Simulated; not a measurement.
# MnH2O2 (P-3m1): energies of magnetic orders, part 3 of 4

Aim: at the geometry relaxed with parallel moments, start MnH2O2 (P-3m1) in several magnetic orders and compare their energies.

DFT PBE, scalar-relativistic, plane waves, PAW. The steps go on from the part before. The runs add the D3(BJ) dispersion term to the functional named.

### 6 Ferromagnetic, larger cell

The input, input.yaml:

```yaml
crystal:
  lattice:
    - [-1.6653581318, 2.884484897, 4.5786482144]
    - [1.6653581318, -2.884484897, 4.5786482144]
    - [1.6653581318, 2.884484897, -4.5786482144]
  atoms:
    - { symbol: Mn, position: [0.0, 0.0, 0.0], spin: 5.0 }
    - { symbol: H, position: [0.5561671688, 0.2228338355, 0.3333333333] }
    - { symbol: H, position: [0.4438328312, 0.7771661645, 0.6666666667] }
    - { symbol: O, position: [0.4498415368, 0.1165082034, 0.3333333333] }
    - { symbol: O, position: [0.5501584632, 0.8834917966, 0.6666666667] }
    - { symbol: Mn, position: [0.5, 0.5, 0.0], spin: 5.0 }
    - { symbol: H, position: [1.0561671688, 0.7228338355, 0.3333333333] }
    - { symbol: H, position: [0.9438328312, 1.2771661645, 0.6666666667] }
    - { symbol: O, position: [0.9498415368, 0.6165082034, 0.3333333333] }
    - { symbol: O, position: [1.0501584632, 1.3834917966, 0.6666666667] }
basis:
  ecutwfc: 420
  ecutrho_ratio: 4
kpoints:
  mp_grid: { grid: [8, 8, 8] }
hamiltonian:
  xc: pbe
  dispersion: d3bj
scf:
  occupations: { method: gaussian, width: 0.05 }
  lower_state_search: "off"
output:
  forces: true
  stress: true
  eigenvalues: true
  populations: true
magnetization:
  spin_polarized: true
```

Launch:

```bash
$ dft run input.yaml --threads 2 --pin off --max-ram 5120MiB --backend cpu --events-out ev --progress --plain --runs-dir out
```

The log of the run:

```text
Warning: RAYON_NUM_THREADS=2 ignored (pool sized by the plan → 2); use --threads N
[... 10 set-up lines as earlier in the session ...]
Crystal: 10 atoms, lattice volume = 87.978 Å³
Basis set: ecut = 420 eV, 1743 PW (Γ), exchange–correlation on 80×80×80 points (8 copies of the dense FFT grid, shifted against one another)
Bands: 44, of which v1, the nominal top of the filled ones, is band 29 counted from 1 (28 counted from 0)
[... 2 set-up lines as earlier in the session ...]
Magnetic group: BNS 164.85 (UNI 1315), of the structure as read, at distance tolerance 4.4e-5 Å
k-points: 150 of 512
[... 8 set-up lines as earlier in the session ...]
Starting moments: Σ|m| = 10 μB on 2 of 10 sites
[... 2 set-up lines as earlier in the session ...]
SCF iter   1: F=—  HF=-10150.078630 eV  |F-HF|=—  |Δ(HF+E_count)|=         —  Δρ=3.97e-1 (↑1.26e-1 ↓3.97e-1)  dr2=2.43e2  dr2_m=1.95e1  M=3.373 μB ∫|m|=3.567 μB  β_m=0.30  ethr=3.10e-3  ⟨swp⟩=5.6  Hψ=48188  notcnv=0  defer=27
preconditioner: auto → Kerker (q_TF=auto, 2.545 Å⁻¹)  [metal: Δε(μ)=0.001 eV  Ē_g=13.629 eV  σ=0.050 eV  W_gap=0.01  n_scr=20 (ndim 8)  ℏωp=25.7 eV  f_vac=0.000  D(μ)=8.82/eV (n_scr^D=110)]
spin=Collinear: Kerker preconditioning applied to the charge; magnetization (m = ρ↑ − ρ↓) channel mixes plain (no charge-response kernel on spin).
SCF iter   2: F=—  HF=-10138.042164 eV  |F-HF|=—  |Δ(HF+E_count)|=    1.20e1  Δρ=8.07e-2 (↑8.07e-2 ↓6.91e-2)  dr2=1.64e1  dr2_m=9.39e-2  M=10.000 μB ∫|m|=10.000 μB  β_m=0.30  ethr=3.10e-3  ⟨swp⟩=4.0  Hψ=32175  notcnv=0  defer=2301
preconditioner: auto → Resta (q_TF=auto, 2.545 Å⁻¹)  ε∞=4.1  [insulator: Δε(μ)=1.059 eV  Ē_g=14.670 eV  σ=0.050 eV  W_gap=1.00  n_scr=20 (ndim 8)  ℏωp=25.7 eV  f_vac=0.000  D(μ)=0.00/eV (n_scr^D=0)  ε∞_Penn≈4.1]
spin=Collinear: Resta preconditioning applied to the charge; magnetization (m = ρ↑ − ρ↓) channel mixes plain (no charge-response kernel on spin).
SCF iter   3: F=—  HF=-10134.335780 eV  |F-HF|=—  |Δ(HF+E_count)|=    3.71e0  Δρ=4.16e-2 (↑4.16e-2 ↓3.58e-2)  dr2=4.93e0  dr2_m=6.25e-2  M=10.000 μB ∫|m|=10.000 μB  β_m=0.30  ethr=3.10e-3  ⟨swp⟩=2.9  Hψ=26515  notcnv=0  defer=1821
Mixer restart at iter 3: flushing history
spin-set hold released at iteration 3 (the charge has settled, or the pull on large starting moments outlasts its swing): the magnetisation degrees of freedom join the quasi-Newton model from the next iteration; the mixer history was flushed
SCF iter   4: F=—  HF=-10133.439539 eV  |F-HF|=—  |Δ(HF+E_count)|=   8.96e-1  Δρ=2.25e-2 (↑2.25e-2 ↓2.08e-2)  dr2=1.65e0  dr2_m=4.83e-2  M=10.000 μB ∫|m|=10.000 μB  β_m=0.44  ethr=3.10e-3  ⟨swp⟩=2.6  Hψ=24287  notcnv=0  defer=1806
SCF iter   5: F=—  HF=-10133.253818 eV  |F-HF|=—  |Δ(HF+E_count)|=   1.86e-1  Δρ=1.06e-2 (↑9.62e-3 ↓1.06e-2)  dr2=3.26e-1  dr2_m=6.56e-3  M=10.000 μB ∫|m|=10.000 μB  β_m=0.63  ethr=2.84e-3  ⟨swp⟩=2.4  Hψ=18540  notcnv=0  defer=1802
SCF iter   6: F=—  HF=-10133.283209 eV  |F-HF|=—  |Δ(HF+E_count)|=   2.94e-2  Δρ=2.00e-3 (↑2.00e-3 ↓1.79e-3)  dr2=1.00e-2  dr2_m=2.38e-4  M=10.000 μB ∫|m|=10.000 μB  β_m=0.79  ethr=5.62e-4  ⟨swp⟩=2.9  Hψ=20774  notcnv=0  defer=1806
SCF iter   7: F=—  HF=-10133.289792 eV  |F-HF|=—  |Δ(HF+E_count)|=   6.58e-3  Δρ=9.57e-4 (↑9.57e-4 ↓6.49e-4)  dr2=1.35e-3  dr2_m=5.33e-5  M=10.000 μB ∫|m|=10.000 μB  β_m=0.73  ethr=1.73e-5  ⟨swp⟩=2.2  Hψ=21723  notcnv=0  defer=1785
SCF iter   8: F=—  HF=-10133.290465 eV  |F-HF|=—  |Δ(HF+E_count)|=   6.72e-4  Δρ=4.17e-4 (↑4.17e-4 ↓2.63e-4)  dr2=3.34e-4  dr2_m=1.38e-5  M=10.000 μB ∫|m|=10.000 μB  β_m=0.87  ethr=2.34e-6  ⟨swp⟩=2.0  Hψ=21614  notcnv=0  defer=1785
SCF iter   9: F=—  HF=-10133.290923 eV  |F-HF|=—  |Δ(HF+E_count)|=   4.59e-4  Δρ=9.29e-5 (↑9.29e-5 ↓7.07e-5)  dr2=1.94e-5  dr2_m=8.06e-7  M=10.000 μB ∫|m|=10.000 μB  β_m=0.92  ethr=5.77e-7  ⟨swp⟩=2.0  Hψ=17097  notcnv=0  defer=1785
SCF iter  10: F=—  HF=-10133.291067 eV  |F-HF|=—  |Δ(HF+E_count)|=   1.44e-4  Δρ=2.89e-5 (↑2.89e-5 ↓1.74e-5)  dr2=1.64e-6  dr2_m=5.69e-8  M=10.000 μB ∫|m|=10.000 μB  β_m=0.96  ethr=3.34e-8  ⟨swp⟩=2.0  Hψ=19030  notcnv=0  defer=1785
iter 11 met the thresholds in force, and the SCF goes on: an eigenvalue changes by 0.10 meV, over its tolerance of 0.06 meV (output.eigenvalues, Limitations)
SCF iter  11: F=-10133.291070 eV  HF=-10133.291070 eV  |F-HF|=1.74e-7  |Δ(HF+E_count)|=   2.85e-6  Δρ=4.87e-6 (↑4.87e-6 ↓4.28e-6)  dr2=9.11e-8  dr2_m=5.83e-10  M=10.000 μB ∫|m|=10.000 μB  β_m=0.98  ethr=1.72e-10  ⟨swp⟩=10.0  Hψ=79377  notcnv=0
SCF iter  12: F=-10133.291070 eV  HF=-10133.291070 eV  |F-HF|=2.10e-9  |Δ(HF+E_count)|=   2.05e-7  Δρ=9.83e-7 (↑9.83e-7 ↓8.21e-7)  dr2=2.53e-9  dr2_m=8.17e-11  M=10.000 μB ∫|m|=10.000 μB  ethr=1.57e-10  ⟨swp⟩=3.3  Hψ=46426  notcnv=0
SCF 1 converged in 12 iterations: F = -10133.291070 eV  dr2 = 2.53e-9
SCF converged after 12 iterations
an eigenvalue changed by more than its tolerance at an iteration that met the thresholds in force, so the SCF went on 1 time: the last check found none over its tolerance
Magnetization: 10.0000 μB (34.0000 up, 24.0000 down)
Absolute magnetization: 10.0000 μB (∫|ρ↑−ρ↓|, with the PAW one-centre terms)
Spin contamination: 0.0086 ħ² per cell (⟨S²⟩ above its minimum at these occupations)
Per-site moments (μB) at R_I (Å): [(4.19991451755608, 0.9071405116900715), (0.004379606664248063, 0.40163282389781413), (0.00437960666424809, 0.40163282389781446), (0.04600719623408842, 0.40163282389781413), (0.04600719623408853, 0.40163282389781446), (4.199914517556081, 0.9071405116900713), (0.004379606664248031, 0.40163282389781413), (0.004379606664248077, 0.40163282389781413), (0.046007196234088436, 0.40163282389781413), (0.04600719623408843, 0.40163282389781413)]
Free energy (F): -10133.291070 eV
Harris-Foulkes:  -10133.291070 eV  (|F-HF|=2.10e-9)
Internal energy: -10133.291070 eV  (E = F + TS)
E sigma→0 (E₀):  -10133.291070 eV
Fermi energy:    7.983652 eV
--- Per-component energies (eV) ---
  E_band       = -757.895701
  E_kinetic    = 1354.617892
  E_local      = -6763.631966  (includes V_loc(G=0)·N_el)
  E_nonlocal   = 711.054740
  E_hartree    = 2707.140000
  E_xc         = -550.618351
  E_vxc        = -703.415973  (∫ρ·V_xc dr)
  E_paw        = -3253.504686  (= ΣΔE_a)
  E_vpaw       = -770.803199  (= ΣTr[D̂ρ^β])
  E_aug_tail   = 0.004791  (compensation charges beyond the density's cutoff)
  E_ewald      = -4336.995784
  E_disp       = -1.357706  (pairwise vdW)
  E_smearing   = -0.000000  (= −TS)
  E_closure    = -0.000000  (closes the sum)
  Σ components = -10133.291070   (vs F -10133.291070, Δ=0.00e0)
--- Forces (eV/Å), atoms counted from 1 ---
  atom   1  Mn    -0.00000000     0.00000000    -0.00000000
  atom   2  H     -0.00000000    -0.00000206    -0.00201520
  atom   3  H      0.00000000     0.00000206     0.00201520
  atom   4  O     -0.00000000    -0.00008609     0.00169255
  atom   5  O      0.00000000     0.00008609    -0.00169255
  atom   6  Mn    -0.00000000     0.00000000    -0.00000000
  atom   7  H     -0.00000000    -0.00000206    -0.00201520
  atom   8  H      0.00000000     0.00000206     0.00201520
  atom   9  O     -0.00000000    -0.00008609     0.00169255
  atom  10  O      0.00000000     0.00008609    -0.00169255
  max |Σ_I F_I| component: 2.08e-17 eV/Å
--- Stress (GPa, compression-positive) ---
        0.023681       0.000000       0.000000
        0.000000       0.021341      -0.000807
        0.000000      -0.000807       0.011660
  P = ⅓ Tr σ = 0.0189 GPa (0.189 kbar)
--- Band table (eV; the first three rows and the last of 300) ---
  k-point 0 ↑: bands = ["-73.4915", "-73.4897", "-42.2996", "-42.2961", "-42.2555", "-42.2362", "-42.2301", "-42.2301", "-13.5502", "-12.8328", "-12.6237", "-12.3407", "-2.1014", "-1.0567", "-0.7213", "1.1907", "2.0650", "2.2185", "2.2185", "2.4867", "2.8202", "3.5054", "4.2944", "4.2944", "5.2788", "5.4150", "5.4150", "5.4995", "5.7700", "5.8091", "6.7721", "7.3992", "7.5198", "7.5198", "8.2742", "12.1120", "13.0066", "13.1207", "15.5297", "15.8433", "16.7295", "16.7684", "19.8017", "20.0734"]
  k-point 1 ↑: bands = ["-73.4912", "-73.4897", "-42.2991", "-42.2961", "-42.2535", "-42.2382", "-42.2338", "-42.2310", "-13.4739", "-12.8203", "-12.6382", "-12.3594", "-1.9556", "-0.9753", "-0.7397", "0.9798", "2.1633", "2.2809", "2.3033", "2.4481", "2.8369", "3.1802", "3.5851", "4.0491", "5.3655", "5.4115", "5.5868", "5.6020", "5.7795", "5.8046", "6.8548", "7.3368", "7.3661", "7.4948", "8.9606", "12.6636", "13.0068", "13.5935", "15.5199", "15.7336", "16.6137", "16.6549", "18.3362", "18.9333"]
  k-point 2 ↑: bands = ["-73.4906", "-73.4897", "-42.2978", "-42.2961", "-42.2507", "-42.2428", "-42.2411", "-42.2332", "-13.2725", "-12.8054", "-12.6552", "-12.4177", "-1.5585", "-0.8393", "-0.8106", "0.5565", "2.1796", "2.2698", "2.4458", "2.5921", "2.6737", "2.6904", "2.8495", "3.6234", "5.3042", "5.4437", "5.7381", "5.7741", "5.7837", "5.7908", "6.9427", "7.0468", "7.2681", "7.4921", "10.3687", "13.0914", "13.8306", "14.1879", "15.2421", "15.5061", "15.9579", "16.8927", "16.9646", "18.1529"]
  k-point 149 ↓: bands = ["-68.5082", "-68.5059", "-37.4298", "-37.4241", "-37.3702", "-37.3438", "-37.3357", "-37.3357", "-12.9421", "-12.6950", "-12.6605", "-12.4256", "-0.7547", "-0.4455", "-0.0695", "0.1211", "1.6636", "2.9423", "3.3258", "3.3259", "3.3352", "3.7711", "4.2819", "4.2819", "8.9775", "9.5590", "9.6987", "9.6987", "10.0437", "10.3158", "10.8103", "10.9040", "11.2754", "11.2850", "11.2850", "12.8448", "12.9160", "14.7369", "15.9758", "17.3800", "17.7036", "18.4996", "19.0018", "19.7295"]
--- Löwdin populations: 10 sites ---
  site symbol       q [e]    m [muB]
     0     Mn     13.7271     4.6833
     1      H      0.6440     0.0091
     2      H      0.6440     0.0091
     3      O      6.8958     0.1366
     4      O      6.8958     0.1366
     5     Mn     13.7271     4.6833
     6      H      0.6440     0.0091
     7      H      0.6440     0.0091
     8      O      6.8958     0.1366
     9      O      6.8958     0.1366
  spilling = 0.006663 (of n_electrons = 58.000000)
```

It took 1.9 min on 2 threads of Arm Neoverse N1, shared host; peak memory 0.94 GiB.

In short: volume 8.798 Å³/atom, pressure 0.02 GPa, mesh gap 0.58 eV, moments in the atoms' spheres Mn 4.20 μB.

### 7 Antiferromagnetic, propagation vector (0, 1/2, 1/2)

Changes to input.yaml since step 6:

```diff
@@ -11,3 +11,3 @@
     - { symbol: O, position: [0.5501584632, 0.8834917966, 0.6666666667] }
-    - { symbol: Mn, position: [0.5, 0.5, 0.0], spin: 5.0 }
+    - { symbol: Mn, position: [0.5, 0.5, 0.0], spin: -5.0 }
     - { symbol: H, position: [1.0561671688, 0.7228338355, 0.3333333333] }
```

Launch:

```bash
$ dft run input.yaml --threads 2 --pin off --max-ram 5120MiB --backend cpu --events-out ev --progress --plain --runs-dir out
```

The log of the run:

```text
Warning: RAYON_NUM_THREADS=2 ignored (pool sized by the plan → 2); use --threads N
[... 10 set-up lines as earlier in the session ...]
Crystal: 10 atoms, lattice volume = 87.978 Å³
Basis set: ecut = 420 eV, 1743 PW (Γ), exchange–correlation on 80×80×80 points (8 copies of the dense FFT grid, shifted against one another)
Bands: 44, of which v1, the nominal top of the filled ones, is band 29 counted from 1 (28 counted from 0)
[... 1 set-up line as earlier in the session ...]
Space group: C2/m (ITA 12), of the structure as read, at distance tolerance 4.4e-5 Å
Magnetic group: BNS 12.63 (UNI 70), of the structure as read, at distance tolerance 4.4e-5 Å
k-points: 150 of 512
[... 8 set-up lines as earlier in the session ...]
Starting moments: Σ|m| = 10 μB on 2 of 10 sites
Starting magnetic order: antiferromagnet; a translation exchanges its spin sublattices: spin-degenerate at every k-point
[... 2 set-up lines as earlier in the session ...]
SCF iter   1: F=—  HF=-10150.048526 eV  |F-HF|=—  |Δ(HF+E_count)|=         —  Δρ=2.99e-1 (↑2.99e-1 ↓2.99e-1)  dr2=2.50e2  dr2_m=2.03e1  M=0.000 μB ∫|m|=3.840 μB  β_m=0.30  ethr=3.10e-3  ⟨swp⟩=5.8  Hψ=25588  notcnv=0  defer=46
preconditioner: auto → Kerker (q_TF=auto, 2.545 Å⁻¹)  [metal: Δε(μ)=0.005 eV  Ē_g=13.610 eV  σ=0.050 eV  W_gap=0.06  n_scr=20 (ndim 8)  ℏωp=25.7 eV  f_vac=0.000  D(μ)=7.20/eV (n_scr^D=80)]
spin=Collinear: Kerker preconditioning applied to the charge; magnetization (m = ρ↑ − ρ↓) channel mixes plain (no charge-response kernel on spin).
SCF iter   2: F=—  HF=-10138.260401 eV  |F-HF|=—  |Δ(HF+E_count)|=    1.18e1  Δρ=7.66e-2 (↑7.66e-2 ↓7.66e-2)  dr2=1.70e1  dr2_m=6.99e-2  M=0.000 μB ∫|m|=9.644 μB  β_m=0.30  ethr=3.10e-3  ⟨swp⟩=4.0  Hψ=16155  notcnv=0  defer=1136
preconditioner: auto → Resta (q_TF=auto, 2.545 Å⁻¹)  ε∞=4.1  [insulator: Δε(μ)=1.294 eV  Ē_g=14.689 eV  σ=0.050 eV  W_gap=1.00  n_scr=20 (ndim 8)  ℏωp=25.7 eV  f_vac=0.000  D(μ)=0.00/eV (n_scr^D=0)  ε∞_Penn≈4.1]
spin=Collinear: Resta preconditioning applied to the charge; magnetization (m = ρ↑ − ρ↓) channel mixes plain (no charge-response kernel on spin).
SCF iter   3: F=—  HF=-10134.421955 eV  |F-HF|=—  |Δ(HF+E_count)|=    3.84e0  Δρ=3.91e-2 (↑3.91e-2 ↓3.91e-2)  dr2=5.03e0  dr2_m=3.52e-2  M=0.000 μB ∫|m|=9.599 μB  β_m=0.30  ethr=3.10e-3  ⟨swp⟩=3.0  Hψ=12688  notcnv=0  defer=1284
Mixer restart at iter 3: flushing history
spin-set hold released at iteration 3 (the charge has settled, or the pull on large starting moments outlasts its swing): the magnetisation degrees of freedom join the quasi-Newton model from the next iteration; the mixer history was flushed
SCF iter   4: F=—  HF=-10133.493128 eV  |F-HF|=—  |Δ(HF+E_count)|=   9.29e-1  Δρ=2.11e-2 (↑2.11e-2 ↓2.11e-2)  dr2=1.65e0  dr2_m=2.64e-2  M=0.000 μB ∫|m|=9.561 μB  β_m=0.44  ethr=3.10e-3  ⟨swp⟩=3.0  Hψ=12219  notcnv=0  defer=1312
SCF iter   5: F=—  HF=-10133.306372 eV  |F-HF|=—  |Δ(HF+E_count)|=   1.87e-1  Δρ=1.01e-2 (↑1.01e-2 ↓1.01e-2)  dr2=3.32e-1  dr2_m=3.71e-3  M=0.000 μB ∫|m|=9.564 μB  β_m=0.63  ethr=2.84e-3  ⟨swp⟩=2.5  Hψ=8887  notcnv=0  defer=1309
SCF iter   6: F=—  HF=-10133.338088 eV  |F-HF|=—  |Δ(HF+E_count)|=   3.17e-2  Δρ=1.85e-3 (↑1.85e-3 ↓1.85e-3)  dr2=9.91e-3  dr2_m=1.43e-4  M=0.000 μB ∫|m|=9.582 μB  β_m=0.79  ethr=5.72e-4  ⟨swp⟩=3.0  Hψ=9474  notcnv=0  defer=1309
SCF iter   7: F=—  HF=-10133.344433 eV  |F-HF|=—  |Δ(HF+E_count)|=   6.35e-3  Δρ=8.44e-4 (↑8.44e-4 ↓8.44e-4)  dr2=1.42e-3  dr2_m=6.39e-5  M=0.000 μB ∫|m|=9.580 μB  β_m=0.73  ethr=1.71e-5  ⟨swp⟩=2.3  Hψ=11903  notcnv=0  defer=1265
SCF iter   8: F=—  HF=-10133.345124 eV  |F-HF|=—  |Δ(HF+E_count)|=   6.91e-4  Δρ=3.61e-4 (↑3.61e-4 ↓3.61e-4)  dr2=3.59e-4  dr2_m=1.11e-5  M=0.000 μB ∫|m|=9.581 μB  β_m=0.86  ethr=2.45e-6  ⟨swp⟩=2.0  Hψ=10547  notcnv=0  defer=1265
SCF iter   9: F=—  HF=-10133.345616 eV  |F-HF|=—  |Δ(HF+E_count)|=   4.92e-4  Δρ=8.00e-5 (↑8.00e-5 ↓8.00e-5)  dr2=2.12e-5  dr2_m=7.75e-7  M=0.000 μB ∫|m|=9.581 μB  β_m=0.93  ethr=6.19e-7  ⟨swp⟩=2.0  Hψ=8132  notcnv=0  defer=1265
SCF iter  10: F=—  HF=-10133.345760 eV  |F-HF|=—  |Δ(HF+E_count)|=   1.44e-4  Δρ=2.43e-5 (↑2.43e-5 ↓2.43e-5)  dr2=1.73e-6  dr2_m=5.95e-8  M=0.000 μB ∫|m|=9.581 μB  β_m=0.97  ethr=3.65e-8  ⟨swp⟩=2.3  Hψ=8613  notcnv=0  defer=1265
iter 11 met the thresholds in force, and the SCF goes on: an eigenvalue changes by 0.07 meV, over its tolerance of 0.05 meV (output.eigenvalues, Limitations)
SCF iter  11: F=-10133.345762 eV  HF=-10133.345762 eV  |F-HF|=1.67e-7  |Δ(HF+E_count)|=   2.67e-6  Δρ=4.50e-6 (↑4.50e-6 ↓4.50e-6)  dr2=9.12e-8  dr2_m=3.06e-10  M=0.000 μB ∫|m|=9.581 μB  β_m=0.98  ethr=1.72e-10  ⟨swp⟩=10.6  Hψ=41864  notcnv=0
iter 12 met the thresholds in force, and the SCF goes on: an eigenvalue changes by 0.10 meV, over its tolerance of 0.06 meV (output.eigenvalues, Limitations)
SCF iter  12: F=-10133.345762 eV  HF=-10133.345762 eV  |F-HF|=6.91e-10  |Δ(HF+E_count)|=   1.96e-7  Δρ=1.28e-6 (↑1.28e-6 ↓1.28e-6)  dr2=3.87e-9  dr2_m=2.08e-10  M=0.000 μB ∫|m|=9.581 μB  β_m=1.00  ethr=1.57e-10  ⟨swp⟩=3.4  Hψ=23523  notcnv=0
Mixer restart at iter 12: flushing history
SCF iter  13: F=-10133.345762 eV  HF=-10133.345762 eV  |F-HF|=9.62e-9  |Δ(HF+E_count)|=   5.47e-9  Δρ=1.84e-6 (↑1.84e-6 ↓1.84e-6)  dr2=9.15e-9  dr2_m=4.16e-10  M=0.000 μB ∫|m|=9.581 μB  ethr=6.67e-12  ⟨swp⟩=2.1  Hψ=18773  notcnv=0
SCF 1 converged in 13 iterations: F = -10133.345762 eV  dr2 = 9.15e-9
SCF converged after 13 iterations
an eigenvalue changed by more than its tolerance at an iteration that met the thresholds in force, so the SCF went on 2 times, its first undamped step at iteration 12: the last check found none over its tolerance
Magnetization: 0.0000 μB (29.0000 up, 29.0000 down)
Absolute magnetization: 9.5827 μB (∫|ρ↑−ρ↓|, with the PAW one-centre terms)
Spin contamination: 4.9565 ħ² per cell (⟨S²⟩ above its minimum at these occupations)
Per-site moments (μB) at R_I (Å): [(4.176506884586813, 0.9071405116900715), (-0.0014621042523449994, 0.40163282389781413), (-0.001462104252344965, 0.40163282389781446), (-0.015521613378216628, 0.40163282389781413), (-0.015521613378216696, 0.40163282389781446), (-4.176506884586814, 0.9071405116900713), (0.0014621042523450226, 0.40163282389781413), (0.0014621042523449718, 0.40163282389781413), (0.015521613378216653, 0.40163282389781413), (0.015521613378216653, 0.40163282389781413)]
Free energy (F): -10133.345762 eV
Harris-Foulkes:  -10133.345762 eV  (|F-HF|=9.62e-9)
Internal energy: -10133.345762 eV  (E = F + TS)
E sigma→0 (E₀):  -10133.345762 eV
Fermi energy:    8.051832 eV
--- Per-component energies (eV) ---
  E_band       = -758.586663
  E_kinetic    = 1354.457231
  E_local      = -6762.647712  (includes V_loc(G=0)·N_el)
  E_nonlocal   = 710.650605
  E_hartree    = 2706.389620
  E_xc         = -550.597029
  E_vxc        = -703.377846  (∫ρ·V_xc dr)
  E_paw        = -3253.249772  (= ΣΔE_a)
  E_vpaw       = -770.461228  (= ΣTr[D̂ρ^β])
  E_aug_tail   = 0.004784  (compensation charges beyond the density's cutoff)
  E_ewald      = -4336.995784
  E_disp       = -1.357706  (pairwise vdW)
  E_smearing   = -0.000000  (= −TS)
  E_closure    = -0.000000  (closes the sum)
  Σ components = -10133.345762   (vs F -10133.345762, Δ=0.00e0)
--- Forces (eV/Å), atoms counted from 1 ---
  atom   1  Mn    -0.00000000     0.00000000     0.00000000
  atom   2  H      0.00000000     0.00866610     0.00551599
  atom   3  H     -0.00000000    -0.00866610    -0.00551599
  atom   4  O     -0.00000000     0.00605021    -0.01255409
  atom   5  O      0.00000000    -0.00605021     0.01255409
  atom   6  Mn    -0.00000000    -0.00000000    -0.00000000
  atom   7  H      0.00000000     0.00866610     0.00551599
  atom   8  H     -0.00000000    -0.00866610    -0.00551599
  atom   9  O     -0.00000000     0.00605021    -0.01255409
  atom  10  O      0.00000000    -0.00605021     0.01255409
  max |Σ_I F_I| component: 1.73e-18 eV/Å
--- Stress (GPa, compression-positive) ---
       -0.546576       0.000000       0.000000
        0.000000      -0.801816       0.157325
        0.000000       0.157325      -0.043034
  P = ⅓ Tr σ = -0.4638 GPa (-4.638 kbar)
--- Band table (eV; the first three rows and the last of 300) ---
  k-point 0 ↑: bands = ["-73.4986", "-68.5414", "-42.3059", "-42.2511", "-42.2380", "-37.4663", "-37.3800", "-37.3727", "-13.4666", "-12.7525", "-12.5480", "-12.2598", "-1.9582", "-0.8888", "-0.6228", "1.2490", "2.3085", "2.4208", "2.6826", "2.9432", "3.0986", "3.6251", "4.3939", "4.3975", "5.3700", "5.6797", "5.7187", "7.1368", "7.3462", "8.5114", "9.5507", "9.9594", "10.0761", "10.9185", "11.0874", "12.3722", "13.2950", "13.5264", "15.6791", "16.2245", "17.1442", "17.3948", "20.3060", "20.3889"]
[... 3 lines left out ...]
--- Löwdin populations: 10 sites ---
  site symbol       q [e]    m [muB]
     0     Mn     13.7324     4.6520
     1      H      0.6437    -0.0058
     2      H      0.6437    -0.0058
     3      O      6.8936    -0.0458
     4      O      6.8936    -0.0458
     5     Mn     13.7324    -4.6520
     6      H      0.6437     0.0058
     7      H      0.6437     0.0058
     8      O      6.8936     0.0458
     9      O      6.8936     0.0458
  spilling = 0.006654 (of n_electrons = 58.000000)
```

It took 79 s on 2 threads of Arm Neoverse N1, shared host; peak memory 0.88 GiB.

Result: volume 8.798 Å³/atom, pressure -0.46 GPa, mesh gap 0.92 eV, moments in the atoms' spheres Mn 4.18, -4.18 μB.

In this order, neighbours among magnetic atoms: 2 of 6 parallel, 0 of 2 parallel (shell by shell, nearest first).

[end of part 3 of 4]
